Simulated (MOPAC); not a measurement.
**C6H13Br (1-bromohexane) at PM6-DH2X**

Wanted: a structure relaxation of C6H13Br (1-bromohexane). 

The calculation is run with MOPAC 23.2.5.

8 further runs of the same task are left out: 3 that didn't finish, 5 set aside as unsound or not needed.

**Measured values to compare with.**

CRC Handbook of Chemistry and Physics quotes, for the gas at 298.15 K: heat of formation -35.4 kcal/mol.

The results are compared with them further down.

**1. Starting point**

C6H13Br has 20 atoms, charge 0, and is taken as a singlet. SMILES: `CCCCCCBr`. All atoms were displaced at random from a relaxed shape. The run starts from this shape.

Some bond lengths: C1–C2 1.519 Å, C2–C3 1.559 Å, C3–C4 1.496 Å, C4–C5 1.530 Å, C5–C6 1.497 Å, C6–Br7 1.947 Å, C1–H8 1.089 Å, C1–H9 1.104 Å, C1–H10 1.103 Å, C2–H11 1.092 Å, C2–H12 1.085 Å, C3–H13 1.118 Å, C3–H14 1.109 Å, C4–H15 1.101 Å, C4–H16 1.113 Å, C5–H17 1.105 Å. Some angles: C1–C2–C3 110.9°, C2–C3–C4 112.5°, C3–C4–C5 113.0°, C4–C5–C6 114.3°, C5–C6–Br7 112.5°, C1–C2–H11 108.2°, C1–C2–H12 111.9°, C3–C2–H11 107.9°, C3–C2–H12 107.9°, C2–C1–H8 112.5°.

**2. A structure relaxation at PM6-DH2X**

mol.mop

```
mullik singlet precise cycles=300 gnorm=0.05 ef disp pm6-dh2x aux(precision=6) threads=1
1-bromohexane

C      1.304979    -2.417531    -1.631993
C      1.357182    -1.289287    -0.616097
C     -0.025990    -0.578412    -0.501165
C     -0.020606     0.522708     0.511038
C     -1.373152     1.227822     0.634375
C     -1.400805     2.334711     1.641592
Br    -0.246358     3.821300     1.144442
H      0.562694    -3.172795    -1.378475
H      2.301311    -2.888560    -1.690456
H      1.071438    -2.016381    -2.632042
H      1.596189    -1.719283     0.358516
H      2.096668    -0.540877    -0.881020
H     -0.291619    -0.174031    -1.508543
H     -0.786760    -1.341154    -0.239266
H      0.743179     1.268829     0.243596
H      0.262904     0.115201     1.507145
H     -2.133464     0.483457     0.932968
H     -1.645595     1.623775    -0.348750
H     -2.361805     2.746609     1.783095
H     -1.006924     1.977992     2.614369
```

Started as:

```
$ mopac mol.mop
```

mol.out:

```text
MOPAC v23.2.5
PM6-DH2X CALCULATION RESULTS
[...]
 *  GNORM      - EXIT WHEN GRADIENT NORM DROPS BELOW 0.050
[...]
           Empirical Formula: C6 H13 Br  =    20 atoms
      MOLECULAR POINT GROUP   :   C1
[...]
 CYCLE:     1 TIME:   0.008 TIME LEFT:  2.00D  GRAD.:    77.061 HEAT: -30.87989
[...]
 CYCLE:    75 TIME:   0.008 TIME LEFT:  2.00D  GRAD.:     0.040 HEAT: -34.20789
[...]
     SCF FIELD WAS ACHIEVED
[...]
                              SUM =        -34.20789 KCAL/MOL = FINAL HEAT OF FORMATION
          TOTAL ENERGY            =      -1140.80329 EV
          ELECTRONIC ENERGY       =      -5324.09349 EV
          CORE-CORE REPULSION     =       4183.29019 EV
          COSMO AREA              =        180.21 SQUARE ANGSTROMS
          COSMO VOLUME            =        175.13 CUBIC ANGSTROMS
          GRADIENT NORM           =          0.04045          =       0.00905 PER ATOM
          IONIZATION POTENTIAL    =         10.418087 EV
          HOMO LUMO ENERGIES (EV) =        -10.418  0.006
          NO. OF FILLED LEVELS    =         22
          MOLECULAR WEIGHT        =        165.0727         POINT GROUP:  C1
[...]
                             CARTESIAN COORDINATES
   1    C        1.310418983    -2.446953814    -1.637391447
   2    C        1.334048679    -1.311856092    -0.616642946
   3    C       -0.026902562    -0.608320447    -0.518549659
   4    C        0.007387010     0.531564536     0.506841642
   5    C       -1.352009710     1.236298753     0.601674343
   6    C       -1.379879336     2.317284466     1.667869495
   7   Br       -0.274107203     3.877318596     1.171108544
   8    H        0.569982970    -3.211378714    -1.375850407
   9    H        2.285528947    -2.943159221    -1.699681800
  10    H        1.064425562    -2.082475363    -2.641426102
  11    H        1.626589952    -1.707445817     0.375848603
  12    H        2.117557333    -0.578136465    -0.891803112
  13    H       -0.316021250    -0.214361291    -1.512389534
[...]
              NET ATOMIC CHARGES AND DIPOLE CONTRIBUTIONS
  ATOM NO.   TYPE          CHARGE      No. of ELECS.   s-Pop       p-Pop       d-Pop
    1          C          -0.464474        4.4645     1.08228     3.38219
    2          C          -0.220134        4.2201     1.08080     3.13933
    3          C          -0.267449        4.2674     1.08801     3.17944
    4          C          -0.260036        4.2600     1.08725     3.17279
    5          C          -0.265297        4.2653     1.08636     3.17894
    6          C          -0.204676        4.2047     1.11044     3.09423
    7         Br          -0.175590        7.1756     1.99045     5.17728     0.00786
    8          H           0.146443        0.8536     0.85356
    9          H           0.145385        0.8546     0.85462
   10          H           0.147407        0.8526     0.85259
   11          H           0.126373        0.8736     0.87363
   12          H           0.128763        0.8712     0.87124
[...]
 DIPOLE           X         Y         Z       TOTAL
 POINT-CHG.    -1.163    -2.186     0.310     2.496
 HYBRID         0.192     0.387    -0.104     0.444
 SUM           -0.971    -1.799     0.206     2.055
[...]
 * JOB ENDED NORMALLY *
[...]
```

Wall time 0.48 s (1 thread of Arm Neoverse V1, shared host).

Steps, from the record of the run:

```tsv
step	energy from the first frame kept (eV)	largest force (eV/Å)
0	0.0000	1.4303
3	-0.0776	1.5484
6	-0.1373	0.2962
9	-0.1419	0.1145
12	-0.1425	0.0920
15	-0.1430	0.0233
18	-0.1434	0.0307
21	-0.1436	0.0169
24	-0.1437	0.0182
27	-0.1439	0.0175
30	-0.1440	0.0120
33	-0.1441	0.0074
36	-0.1442	0.0083
39	-0.1442	0.0074
42	-0.1442	0.0043
45	-0.1442	0.0013
48	-0.1442	0.0054
51	-0.1443	0.0097
54	-0.1443	0.0084
57	-0.1443	0.0048
60	-0.1443	0.0028
63	-0.1443	0.0086
66	-0.1443	0.0027
69	-0.1443	0.0028
72	-0.1443	0.0017
74	-0.1443	0.0011
```

After the run. Some bond lengths: C1–C2 1.527 Å, C2–C3 1.535 Å, C3–C4 1.534 Å, C4–C5 1.534 Å, C5–C6 1.519 Å, C6–Br7 1.976 Å, C1–H8 1.096 Å, C1–H9 1.096 Å, C1–H10 1.096 Å, C2–H11 1.108 Å, C2–H12 1.108 Å, C3–H13 1.107 Å, C3–H14 1.107 Å, C4–H15 1.109 Å, C4–H16 1.107 Å, C5–H17 1.112 Å. Some angles: C1–C2–C3 111.7°, C2–C3–C4 111.3°, C3–C4–C5 111.3°, C4–C5–C6 112.7°, C5–C6–Br7 112.0°, C1–C2–H11 109.7°, C1–C2–H12 109.7°, C3–C2–H11 109.9°, C3–C2–H12 109.8°, C2–C1–H8 111.7°.

**3. What came out**

At PM6-DH2X:

| quantity | value |
| --- | --- |
| total energy at the end | -41.92375 Eh |
| dipole moment | 2.06 D |
| HOMO energy | -10.42 eV |
| LUMO energy | 0.01 eV |
| HOMO–LUMO gap | 10.42 eV |
| dispersion energy | -5.31 kJ/mol |
| heat of formation | -34.2 kcal/mol |

What this shows: At the final geometry: Some bond lengths: C1–C2 1.527 Å, C2–C3 1.535 Å, C3–C4 1.534 Å, C4–C5 1.534 Å, C5–C6 1.519 Å, C6–Br7 1.976 Å, C1–H8 1.096 Å, C1–H9 1.096 Å, C1–H10 1.096 Å, C2–H11 1.108 Å, C2–H12 1.108 Å, C3–H13 1.107 Å, C3–H14 1.107 Å, C4–H15 1.109 Å, C4–H16 1.107 Å, C5–H17 1.112 Å. Some angles: C1–C2–C3 111.7°, C2–C3–C4 111.3°, C3–C4–C5 111.3°, C4–C5–C6 112.7°, C5–C6–Br7 112.0°, C1–C2–H11 109.7°, C1–C2–H12 109.7°, C3–C2–H11 109.9°, C3–C2–H12 109.8°, C2–C1–H8 111.7°. The optimisation took 74 steps and changed the energy by -0.144 eV. The measured heat of formation at 298 K is -35.4 kcal/mol (CRC Handbook of Chemistry and Physics); the method is off by +1.2 kcal/mol.
